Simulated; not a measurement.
# Al2Zn: a line through a two-coordinate scan

Aim: follow the energy of Al₂Zn (P-3m1, No. 164; 3 atoms in the cell) along one coordinate, shift of Al1 along [0 0 1], with the other held at c/a of the conventional cell at fixed volume = 2.464.

Program: an electronic-structure code. Level of theory: DFT LDA, scalar-relativistic, plane waves, PAW. These are calculated values, not measurements.

17 further runs of the same task are left out: 17 set aside as unsound or not needed.

## 1. Starting point

It takes space group P-3m1 (No. 164, trigonal). The conventional cell has a = 2.770 Å, b = 2.770 Å, c = 6.826 Å, α = 90.00°, β = 90.00°, γ = 120.00°. Al (site symmetry 3m) has 3 Zn at 2.75 Å and 9 Al at 2.77 to 2.84 Å as nearest neighbours. Around Zn (site symmetry -3m) lie 6 Al at 2.75 Å and 6 Zn at 2.77 Å.

Coordinates:

```cif
data_structure
_symmetry_space_group_name_H-M 'P 1'
_symmetry_Int_Tables_number 1
_cell_length_a 2.7699
_cell_length_b 2.7699
_cell_length_c 6.8261
_cell_angle_alpha 90.000
_cell_angle_beta 90.000
_cell_angle_gamma 120.000
_cell_volume 45.36
loop_
_atom_site_label
_atom_site_type_symbol
_atom_site_fract_x
_atom_site_fract_y
_atom_site_fract_z
_atom_site_occupancy
Al1 Al 0.33333 0.66667 0.32822 1
Al2 Al 0.66667 0.33333 0.67178 1
Zn1 Zn 0.00000 0.00000 0.00000 1
```

It goes back to an entry of the Materials Project, which need not be the stable form.

It is the result of an earlier relaxation at this level (volume 15.12 Å³/atom; gap on the mesh: none (metal)).

## 2. Plan of the line

Atoms count from 1 in the order of the input.

The energy is mapped over a free internal coordinate and the cell.

First coordinate, shift of Al1 along [0 0 1], its symmetry partners moved as symmetry demands (measured in the relaxed cell): 7 values from −0.250 Å. Second coordinate, c/a of the conventional cell at fixed volume: 7 values from 1.972 to 2.957.

Nothing else is relaxed (all other coordinates fixed). Energies count from the relaxed crystal. Points are written as (first, second).

## 3. Grid point (−0.250 Å, 2.464)

Input file input.yaml:

```yaml
crystal:
  lattice:
    - [2.7699462163, 0.0, 0.0]
    - [-1.3849731081, 2.3988437904, 0.0]
    - [0.0, 0.0, 6.8260673938]
  atoms:
    - { symbol: Al, position: [0.3333333333, 0.6666666667, 0.2915976064] }
    - { symbol: Al, position: [0.6666666667, 0.3333333333, 0.7084023936] }
    - { symbol: Zn, position: [0.0, 0.0, 0.0] }
basis:
  ecutwfc: 520.0
kpoints:
  mp_grid: { grid: [18, 18, 6] }
hamiltonian:
  xc: lda
  pseudopotentials: { kind: paw }
scf:
  occupations: { method: gaussian, width: 0.15 }
output:
  forces: true
  stress: true
  eigenvalues: true
```

The run is started by

```sh
dft run input.yaml --threads 1 --pin off --max-ram 2048MiB --backend cpu --events-out ev --progress --plain --runs-dir out
```

Standard output:

```text
Warning: RAYON_NUM_THREADS=1 ignored (pool sized by the plan → 1); use --threads N
Engine: dft, aarch64-unknown-linux-gnu
Pseudopotentials: kind: paw
Pseudopotential: Al, paw, valence charge 3, recommended cutoff 420 eV (normal), Al.paw
Pseudopotential: Zn, paw, valence charge 12, recommended cutoff 420 eV (normal), Zn.paw
Functional definition: SPW92
  exchange = slater_x
  correlation = pw_c
Crystal: 3 atoms, lattice volume = 45.357 Å³
Basis set: ecut = 520 eV, 1213 PW (Γ)
Bands: 13, of which v1, the nominal top of the filled ones, is band 9 counted from 1 (8 counted from 0)
Symmetry: 12 space group operations
Space group: P-3m1 (ITA 164), of the structure as read, at distance tolerance 3.6e-5 Å
k-points: 202 of 1944
Non-local potential: Al, projectors of the file, l = 0: 2, l = 1: 2, l = 2: 1
Non-local potential: Zn, projectors of the file, l = 0: 2, l = 1: 2, l = 2: 3, l = 3: 1
PAW form: soft (Blöchl's): semilocal exchange-correlation on the pseudo side does not see the compensation charge
PAW frozen core: Al, regenerated for the run's functional, and the local potential with it (the file was generated under x = pbe(κ = 0.804, μ = 0.2195149727645171), c = pbe(β = 0.06672455060314922))
PAW frozen core: Zn, regenerated for the run's functional, and the local potential with it (the file was generated under x = pbe(κ = 0.804, μ = 0.2195149727645171), c = pbe(β = 0.06672455060314922))
PAW one-centre angular grid: Al, 110 points (default); XC on 64 Gauss nodes
PAW one-centre angular grid: Zn, 590 points (default); XC on 64 Gauss nodes
Initial density: superposition of atomic densities (neutral atoms: chi_scale 0, normalization atom), corrected by the library's trained network
Initial wavefunctions: pseudopotential atomic-orbital guess
Functional: x = slater, c = lda
SCF iter   1: F=—  HF=-4271.574231 eV  |F-HF|=—  |Δ(HF+E_count)|=         —  Δρ=4.88e-3  dr2=5.87e-2  ethr=1.77e-3  ⟨swp⟩=5.1  Hψ=15590  notcnv=0
preconditioner: auto → none  [metal: Δε(μ)=0.011 eV  Ē_g=10.532 eV  σ=0.150 eV  W_gap=0.04  n_scr=4 (ndim 8)  ℏωp=23.4 eV  f_vac=0.000  D(μ)=0.98/eV (n_scr^D=4)  sad-step TF]
SCF iter   2: F=—  HF=-4271.569204 eV  |F-HF|=—  |Δ(HF+E_count)|=   5.03e-3  Δρ=3.74e-3  dr2=3.40e-2  ethr=3.26e-4  ⟨swp⟩=1.0  Hψ=4242  notcnv=0
SCF iter   3: F=—  HF=-4271.566403 eV  |F-HF|=—  |Δ(HF+E_count)|=   2.80e-3  Δρ=3.69e-3  dr2=1.51e-2  ethr=1.89e-4  ⟨swp⟩=2.6  Hψ=4811  notcnv=0
SCF iter   4: F=—  HF=-4271.562995 eV  |F-HF|=—  |Δ(HF+E_count)|=   3.41e-3  Δρ=7.92e-4  dr2=3.74e-4  ethr=8.38e-5  ⟨swp⟩=1.0  Hψ=4228  notcnv=0
SCF iter   5: F=—  HF=-4271.562859 eV  |F-HF|=—  |Δ(HF+E_count)|=   1.36e-4  Δρ=1.11e-4  dr2=2.79e-5  ethr=2.08e-6  ⟨swp⟩=2.0  Hψ=3873  notcnv=0
SCF iter   6: F=—  HF=-4271.562853 eV  |F-HF|=—  |Δ(HF+E_count)|=   6.50e-6  Δρ=1.66e-5  dr2=2.02e-7  ethr=1.55e-7  ⟨swp⟩=1.8  Hψ=2897  notcnv=0
SCF iter   7: F=-4271.562853 eV  HF=-4271.562853 eV  |F-HF|=2.56e-10  |Δ(HF+E_count)|=   2.73e-8  Δρ=2.31e-6  dr2=1.40e-9  ethr=5.56e-10  ⟨swp⟩=5.7  Hψ=12401  notcnv=0
SCF 1 converged in 7 iterations: F = -4271.562853 eV  dr2 = 1.40e-9
SCF converged after 7 iterations
Free energy (F): -4271.562853 eV
Harris-Foulkes:  -4271.562853 eV  (|F-HF|=2.56e-10)
Internal energy: -4271.551942 eV  (E = F + TS)
E sigma→0 (E₀):  -4271.557397 eV
Entropy (-TS):   -0.010911 eV (-3.637 meV/atom)
Fermi energy:    9.476330 eV
--- Per-component energies (eV) ---
  E_band       = 51.259144
  E_kinetic    = 180.930276
  E_local      = -2502.636810  (includes V_loc(G=0)·N_el)
  E_nonlocal   = 633.455374
  E_hartree    = 1125.840778
  E_xc         = -217.239813
  E_vxc        = -115.840486  (∫ρ·V_xc dr)
  E_paw        = -2637.137313  (= ΣΔE_a)
  E_vpaw       = -396.331150  (= ΣTr[D̂ρ^β])
  E_aug_tail   = 0.000014  (compensation charges beyond the density's cutoff)
  E_ewald      = -856.433024
  E_core_change = 1.668574  (= ΣΔE_core)
  E_smearing   = -0.010911  (= −TS)
  E_closure    = -0.000000  (closes the sum)
  Σ components = -4271.562853   (vs F -4271.562853, Δ=0.00e0)
--- Forces (eV/Å), atoms counted from 1 ---
  atom   1  Al    -0.00000000    -0.00000000     1.53264623
  atom   2  Al     0.00000000     0.00000000    -1.53264623
  atom   3  Zn    -0.00000000    -0.00000000     0.00000000
  max |Σ_I F_I| component: 1.45e-19 eV/Å
--- Stress (GPa, compression-positive) ---
        4.304647       0.000000      -0.000000
        0.000000       4.304647      -0.000000
       -0.000000      -0.000000       8.208714
  P = ⅓ Tr σ = 5.6060 GPa (56.060 kbar)
--- Band table (eV; the first three rows and the last of 202) ---
  k-point 0: bands = ["-2.2243", "0.5768", "0.5875", "1.2425", "1.2425", "1.5377", "1.5377", "2.5016", "9.9221", "11.8594", "21.1439", "21.1439", "22.2083"]
  k-point 1: bands = ["-2.1607", "0.1223", "0.7123", "1.2425", "1.2425", "1.5377", "1.5377", "3.0200", "8.7575", "13.1538", "21.2087", "21.2087", "21.7664"]
  k-point 2: bands = ["-2.0008", "-0.4186", "0.7328", "1.2425", "1.2425", "1.5377", "1.5377", "4.1305", "7.1089", "15.1778", "19.7483", "21.3773", "21.3773"]
  k-point 201: bands = ["0.9721", "0.9721", "1.2240", "1.2240", "1.2705", "6.8567", "7.0764", "7.2204", "7.2204", "8.3189", "8.3189", "13.4410", "13.4410"]
```

Run time: 16 s. Hardware: 1 thread of Arm Neoverse N1, shared host; peak memory 0.41 GiB.

That is 132 meV/atom from the zero.

## 4. Point (−0.167 Å, 2.464)

Edit input.yaml of step 3 so:

```diff
@@ -6,4 +6,4 @@
   atoms:
-    - { symbol: Al, position: [0.3333333333, 0.6666666667, 0.2915976064] }
-    - { symbol: Al, position: [0.6666666667, 0.3333333333, 0.7084023936] }
+    - { symbol: Al, position: [0.3333333333, 0.6666666667, 0.3038008261] }
+    - { symbol: Al, position: [0.6666666667, 0.3333333333, 0.6961991739] }
     - { symbol: Zn, position: [0.0, 0.0, 0.0] }
```

The run is started by

```sh
dft run input.yaml --threads 1 --pin off --max-ram 2048MiB --backend cpu --events-out ev --progress --plain --runs-dir out
```

Standard output:

```text
Warning: RAYON_NUM_THREADS=1 ignored (pool sized by the plan → 1); use --threads N
Engine: dft, aarch64-unknown-linux-gnu
Pseudopotentials: kind: paw
Pseudopotential: Al, paw, valence charge 3, recommended cutoff 420 eV (normal), Al.paw
Pseudopotential: Zn, paw, valence charge 12, recommended cutoff 420 eV (normal), Zn.paw
Functional definition: SPW92
  exchange = slater_x
  correlation = pw_c
Crystal: 3 atoms, lattice volume = 45.357 Å³
Basis set: ecut = 520 eV, 1213 PW (Γ)
Bands: 13, of which v1, the nominal top of the filled ones, is band 9 counted from 1 (8 counted from 0)
Symmetry: 12 space group operations
Space group: P-3m1 (ITA 164), of the structure as read, at distance tolerance 3.6e-5 Å
k-points: 202 of 1944
Non-local potential: Al, projectors of the file, l = 0: 2, l = 1: 2, l = 2: 1
Non-local potential: Zn, projectors of the file, l = 0: 2, l = 1: 2, l = 2: 3, l = 3: 1
PAW form: soft (Blöchl's): semilocal exchange-correlation on the pseudo side does not see the compensation charge
PAW frozen core: Al, regenerated for the run's functional, and the local potential with it (the file was generated under x = pbe(κ = 0.804, μ = 0.2195149727645171), c = pbe(β = 0.06672455060314922))
PAW frozen core: Zn, regenerated for the run's functional, and the local potential with it (the file was generated under x = pbe(κ = 0.804, μ = 0.2195149727645171), c = pbe(β = 0.06672455060314922))
PAW one-centre angular grid: Al, 110 points (default); XC on 64 Gauss nodes
PAW one-centre angular grid: Zn, 590 points (default); XC on 64 Gauss nodes
Initial density: superposition of atomic densities (neutral atoms: chi_scale 0, normalization atom), corrected by the library's trained network
Initial wavefunctions: pseudopotential atomic-orbital guess
Functional: x = slater, c = lda
SCF iter   1: F=—  HF=-4271.785907 eV  |F-HF|=—  |Δ(HF+E_count)|=         —  Δρ=4.65e-3  dr2=4.80e-2  ethr=1.77e-3  ⟨swp⟩=5.1  Hψ=15586  notcnv=0
preconditioner: auto → none  [metal: Δε(μ)=0.007 eV  Ē_g=10.437 eV  σ=0.150 eV  W_gap=0.02  n_scr=4 (ndim 8)  ℏωp=23.4 eV  f_vac=0.000  D(μ)=1.00/eV (n_scr^D=4)  sad-step TF]
SCF iter   2: F=—  HF=-4271.780410 eV  |F-HF|=—  |Δ(HF+E_count)|=   5.50e-3  Δρ=3.08e-3  dr2=1.94e-2  ethr=2.66e-4  ⟨swp⟩=1.0  Hψ=4242  notcnv=0
SCF iter   3: F=—  HF=-4271.777599 eV  |F-HF|=—  |Δ(HF+E_count)|=   2.81e-3  Δρ=2.65e-3  dr2=1.95e-3  ethr=1.08e-4  ⟨swp⟩=2.1  Hψ=4070  notcnv=0
SCF iter   4: F=—  HF=-4271.776547 eV  |F-HF|=—  |Δ(HF+E_count)|=   1.05e-3  Δρ=2.65e-4  dr2=2.67e-5  ethr=1.09e-5  ⟨swp⟩=2.2  Hψ=3986  notcnv=0
SCF iter   5: F=—  HF=-4271.776581 eV  |F-HF|=—  |Δ(HF+E_count)|=   3.37e-5  Δρ=2.39e-4  dr2=4.18e-5  ethr=1.49e-7  ⟨swp⟩=2.0  Hψ=4345  notcnv=0
SCF iter   6: F=—  HF=-4271.776573 eV  |F-HF|=—  |Δ(HF+E_count)|=   7.65e-6  Δρ=1.14e-4  dr2=6.99e-6  ethr=1.49e-7  ⟨swp⟩=1.8  Hψ=3063  notcnv=0
SCF iter   7: F=—  HF=-4271.776572 eV  |F-HF|=—  |Δ(HF+E_count)|=   1.50e-6  Δρ=1.67e-5  dr2=2.33e-7  ethr=3.88e-8  ⟨swp⟩=2.6  Hψ=4090  notcnv=0
SCF iter   8: F=-4271.776572 eV  HF=-4271.776572 eV  |F-HF|=2.62e-9  |Δ(HF+E_count)|=   3.82e-8  Δρ=1.83e-6  dr2=3.16e-9  ethr=5.56e-10  ⟨swp⟩=4.7  Hψ=9799  notcnv=0
SCF 1 converged in 8 iterations: F = -4271.776572 eV  dr2 = 3.16e-9
SCF converged after 8 iterations
Free energy (F): -4271.776572 eV
Harris-Foulkes:  -4271.776572 eV  (|F-HF|=2.62e-9)
Internal energy: -4271.765377 eV  (E = F + TS)
E sigma→0 (E₀):  -4271.770975 eV
Entropy (-TS):   -0.011194 eV (-3.731 meV/atom)
Fermi energy:    9.474385 eV
--- Per-component energies (eV) ---
  E_band       = 53.371378
  E_kinetic    = 180.154450
  E_local      = -2448.996372  (includes V_loc(G=0)·N_el)
  E_nonlocal   = 633.821538
  E_hartree    = 1100.551457
  E_xc         = -216.729505
  E_vxc        = -115.227863  (∫ρ·V_xc dr)
  E_paw        = -2637.767825  (= ΣΔE_a)
  E_vpaw       = -397.481276  (= ΣTr[D̂ρ^β])
  E_aug_tail   = 0.000015  (compensation charges beyond the density's cutoff)
  E_ewald      = -884.467711
  E_core_change = 1.668574  (= ΣΔE_core)
  E_smearing   = -0.011194  (= −TS)
  E_closure    = 0.000000  (closes the sum)
  Σ components = -4271.776572   (vs F -4271.776572, Δ=0.00e0)
--- Forces (eV/Å), atoms counted from 1 ---
  atom   1  Al    -0.00000000    -0.00000000     1.04049592
  atom   2  Al     0.00000000     0.00000000    -1.04049592
  atom   3  Zn    -0.00000000    -0.00000000     0.00000000
  max |Σ_I F_I| component: 2.22e-16 eV/Å
--- Stress (GPa, compression-positive) ---
        2.304313       0.000000      -0.000000
        0.000000       2.304313      -0.000000
       -0.000000      -0.000000       3.536634
  P = ⅓ Tr σ = 2.7151 GPa (27.151 kbar)
--- Band table (eV; the first three rows and the last of 202) ---
  k-point 0: bands = ["-2.0507", "0.7023", "0.7471", "1.4122", "1.4122", "1.7208", "1.7208", "2.2835", "10.0724", "11.6285", "21.3039", "21.3039", "22.1253"]
  k-point 1: bands = ["-1.9721", "0.1605", "0.8850", "1.4122", "1.4122", "1.7208", "1.7208", "2.8635", "8.7859", "13.0468", "21.3811", "21.3811", "21.9454"]
  k-point 2: bands = ["-1.7561", "-0.4838", "0.9072", "1.4122", "1.4122", "1.7208", "1.7208", "4.0249", "7.0948", "15.1220", "19.7921", "21.5999", "21.5999"]
  k-point 201: bands = ["1.1822", "1.1822", "1.4033", "1.4033", "1.4672", "7.0281", "7.1456", "7.3904", "7.3904", "8.1639", "8.1639", "13.4858", "13.5009"]
```

Run time: 17 s. Hardware: 1 thread of Arm Neoverse N1, shared host; peak memory 0.41 GiB.

Energy on the map's scale: 60 meV/atom.

## 5. The run at (0.083 Å, 2.464)

Edit input.yaml of step 4 so:

```diff
@@ -6,4 +6,4 @@
   atoms:
-    - { symbol: Al, position: [0.3333333333, 0.6666666667, 0.3038008261] }
-    - { symbol: Al, position: [0.6666666667, 0.3333333333, 0.6961991739] }
+    - { symbol: Al, position: [0.3333333333, 0.6666666667, 0.3404251349] }
+    - { symbol: Al, position: [0.6666666667, 0.3333333333, 0.6595748651] }
     - { symbol: Zn, position: [0.0, 0.0, 0.0] }
```

The run is started by

```sh
dft run input.yaml --threads 1 --pin off --max-ram 2048MiB --backend cpu --events-out ev --progress --plain --runs-dir out
```

Standard output:

```text
Warning: RAYON_NUM_THREADS=1 ignored (pool sized by the plan → 1); use --threads N
Engine: dft, aarch64-unknown-linux-gnu
Pseudopotentials: kind: paw
Pseudopotential: Al, paw, valence charge 3, recommended cutoff 420 eV (normal), Al.paw
Pseudopotential: Zn, paw, valence charge 12, recommended cutoff 420 eV (normal), Zn.paw
Functional definition: SPW92
  exchange = slater_x
  correlation = pw_c
Crystal: 3 atoms, lattice volume = 45.357 Å³
Basis set: ecut = 520 eV, 1213 PW (Γ)
Bands: 13, of which v1, the nominal top of the filled ones, is band 9 counted from 1 (8 counted from 0)
Symmetry: 12 space group operations
Space group: P-3m1 (ITA 164), of the structure as read, at distance tolerance 3.6e-5 Å
k-points: 202 of 1944
Non-local potential: Al, projectors of the file, l = 0: 2, l = 1: 2, l = 2: 1
Non-local potential: Zn, projectors of the file, l = 0: 2, l = 1: 2, l = 2: 3, l = 3: 1
PAW form: soft (Blöchl's): semilocal exchange-correlation on the pseudo side does not see the compensation charge
PAW frozen core: Al, regenerated for the run's functional, and the local potential with it (the file was generated under x = pbe(κ = 0.804, μ = 0.2195149727645171), c = pbe(β = 0.06672455060314922))
PAW frozen core: Zn, regenerated for the run's functional, and the local potential with it (the file was generated under x = pbe(κ = 0.804, μ = 0.2195149727645171), c = pbe(β = 0.06672455060314922))
PAW one-centre angular grid: Al, 110 points (default); XC on 64 Gauss nodes
PAW one-centre angular grid: Zn, 590 points (default); XC on 64 Gauss nodes
Initial density: superposition of atomic densities (neutral atoms: chi_scale 0, normalization atom), corrected by the library's trained network
Initial wavefunctions: pseudopotential atomic-orbital guess
Functional: x = slater, c = lda
SCF iter   1: F=—  HF=-4271.905622 eV  |F-HF|=—  |Δ(HF+E_count)|=         —  Δρ=4.22e-3  dr2=2.73e-2  ethr=1.77e-3  ⟨swp⟩=5.2  Hψ=15765  notcnv=0
preconditioner: auto → none  [metal: Δε(μ)=0.027 eV  Ē_g=10.188 eV  σ=0.150 eV  W_gap=0.10  n_scr=4 (ndim 8)  ℏωp=23.4 eV  f_vac=0.000  D(μ)=1.11/eV (n_scr^D=4)  sad-step TF]
SCF iter   2: F=—  HF=-4271.901921 eV  |F-HF|=—  |Δ(HF+E_count)|=   3.70e-3  Δρ=2.76e-3  dr2=1.07e-2  ethr=1.52e-4  ⟨swp⟩=1.0  Hψ=4242  notcnv=0
SCF iter   3: F=—  HF=-4271.900054 eV  |F-HF|=—  |Δ(HF+E_count)|=   1.87e-3  Δρ=1.69e-3  dr2=8.60e-4  ethr=5.97e-5  ⟨swp⟩=2.5  Hψ=4129  notcnv=0
SCF iter   4: F=—  HF=-4271.899649 eV  |F-HF|=—  |Δ(HF+E_count)|=   4.05e-4  Δρ=1.65e-4  dr2=2.07e-5  ethr=4.78e-6  ⟨swp⟩=2.0  Hψ=4008  notcnv=0
SCF iter   5: F=—  HF=-4271.899660 eV  |F-HF|=—  |Δ(HF+E_count)|=   1.13e-5  Δρ=2.11e-4  dr2=2.68e-5  ethr=1.15e-7  ⟨swp⟩=2.0  Hψ=4213  notcnv=0
SCF iter   6: F=—  HF=-4271.899656 eV  |F-HF|=—  |Δ(HF+E_count)|=   3.99e-6  Δρ=1.28e-4  dr2=4.68e-6  ethr=1.15e-7  ⟨swp⟩=1.7  Hψ=2885  notcnv=0
SCF iter   7: F=—  HF=-4271.899655 eV  |F-HF|=—  |Δ(HF+E_count)|=   1.08e-6  Δρ=2.58e-5  dr2=2.06e-7  ethr=2.60e-8  ⟨swp⟩=2.0  Hψ=3789  notcnv=0
SCF iter   8: F=-4271.899655 eV  HF=-4271.899655 eV  |F-HF|=7.29e-10  |Δ(HF+E_count)|=   6.26e-8  Δρ=8.73e-7  dr2=8.24e-10  ethr=5.56e-10  ⟨swp⟩=4.7  Hψ=9714  notcnv=0
the search or the solves at the SCF's close seem to have found levels that the self-consistency loop had missed (the run counts 3). By its estimate they hold under 1e-12 electrons; where the run keeps them, the occupations were computed again with them
SCF 1 converged in 8 iterations: F = -4271.899655 eV  dr2 = 8.24e-10
SCF converged after 8 iterations
Free energy (F): -4271.899655 eV
Harris-Foulkes:  -4271.899655 eV  (|F-HF|=7.29e-10)
Internal energy: -4271.887076 eV  (E = F + TS)
E sigma→0 (E₀):  -4271.893365 eV
Entropy (-TS):   -0.012580 eV (-4.193 meV/atom)
Fermi energy:    9.403154 eV
--- Per-component energies (eV) ---
  E_band       = 56.356041
  E_kinetic    = 179.865844
  E_local      = -2318.149671  (includes V_loc(G=0)·N_el)
  E_nonlocal   = 635.186506
  E_hartree    = 1037.121650
  E_xc         = -216.035526
  E_vxc        = -114.382907  (∫ρ·V_xc dr)
  E_paw        = -2639.513841  (= ΣΔE_a)
  E_vpaw       = -400.405630  (= ΣTr[D̂ρ^β])
  E_aug_tail   = 0.000015  (compensation charges beyond the density's cutoff)
  E_ewald      = -952.030626
  E_core_change = 1.668574  (= ΣΔE_core)
  E_smearing   = -0.012580  (= −TS)
  E_closure    = -0.000000  (closes the sum)
  Σ components = -4271.899655   (vs F -4271.899655, Δ=0.00e0)
--- Forces (eV/Å), atoms counted from 1 ---
  atom   1  Al     0.00000000     0.00000000    -0.72601812
  atom   2  Al    -0.00000000    -0.00000000     0.72601812
  atom   3  Zn    -0.00000000     0.00000000     0.00000000
  max |Σ_I F_I| component: 4.63e-18 eV/Å
--- Stress (GPa, compression-positive) ---
        0.437448      -0.000000      -0.000000
        0.000000       0.437448      -0.000000
       -0.000000      -0.000000       0.559880
  P = ⅓ Tr σ = 0.4783 GPa (4.783 kbar)
--- Band table (eV; the first three rows and the last of 202) ---
  k-point 0: bands = ["-2.0491", "0.7782", "1.3068", "1.7077", "1.7077", "1.9634", "2.0552", "2.0552", "10.5764", "11.0281", "21.1184", "21.1184", "21.2070"]
  k-point 1: bands = ["-1.9716", "0.2815", "1.2504", "1.7077", "1.7077", "2.0552", "2.0552", "2.6961", "8.8643", "12.8753", "21.1649", "21.1649", "21.2211"]
  k-point 2: bands = ["-1.7618", "-0.3903", "1.2386", "1.7077", "1.7077", "2.0552", "2.0552", "3.9316", "7.1036", "15.0340", "19.8071", "21.2106", "21.2106"]
  k-point 201: bands = ["1.5884", "1.5884", "1.7247", "1.7247", "1.8499", "6.5040", "6.7164", "6.7164", "7.9369", "8.5302", "8.5302", "13.2316", "13.7499"]
```

Wall time 21 s (1 thread of Arm Neoverse N1, shared host); peak memory 0.41 GiB.

That is 19 meV/atom from the zero.

[end of part 1 of 2]
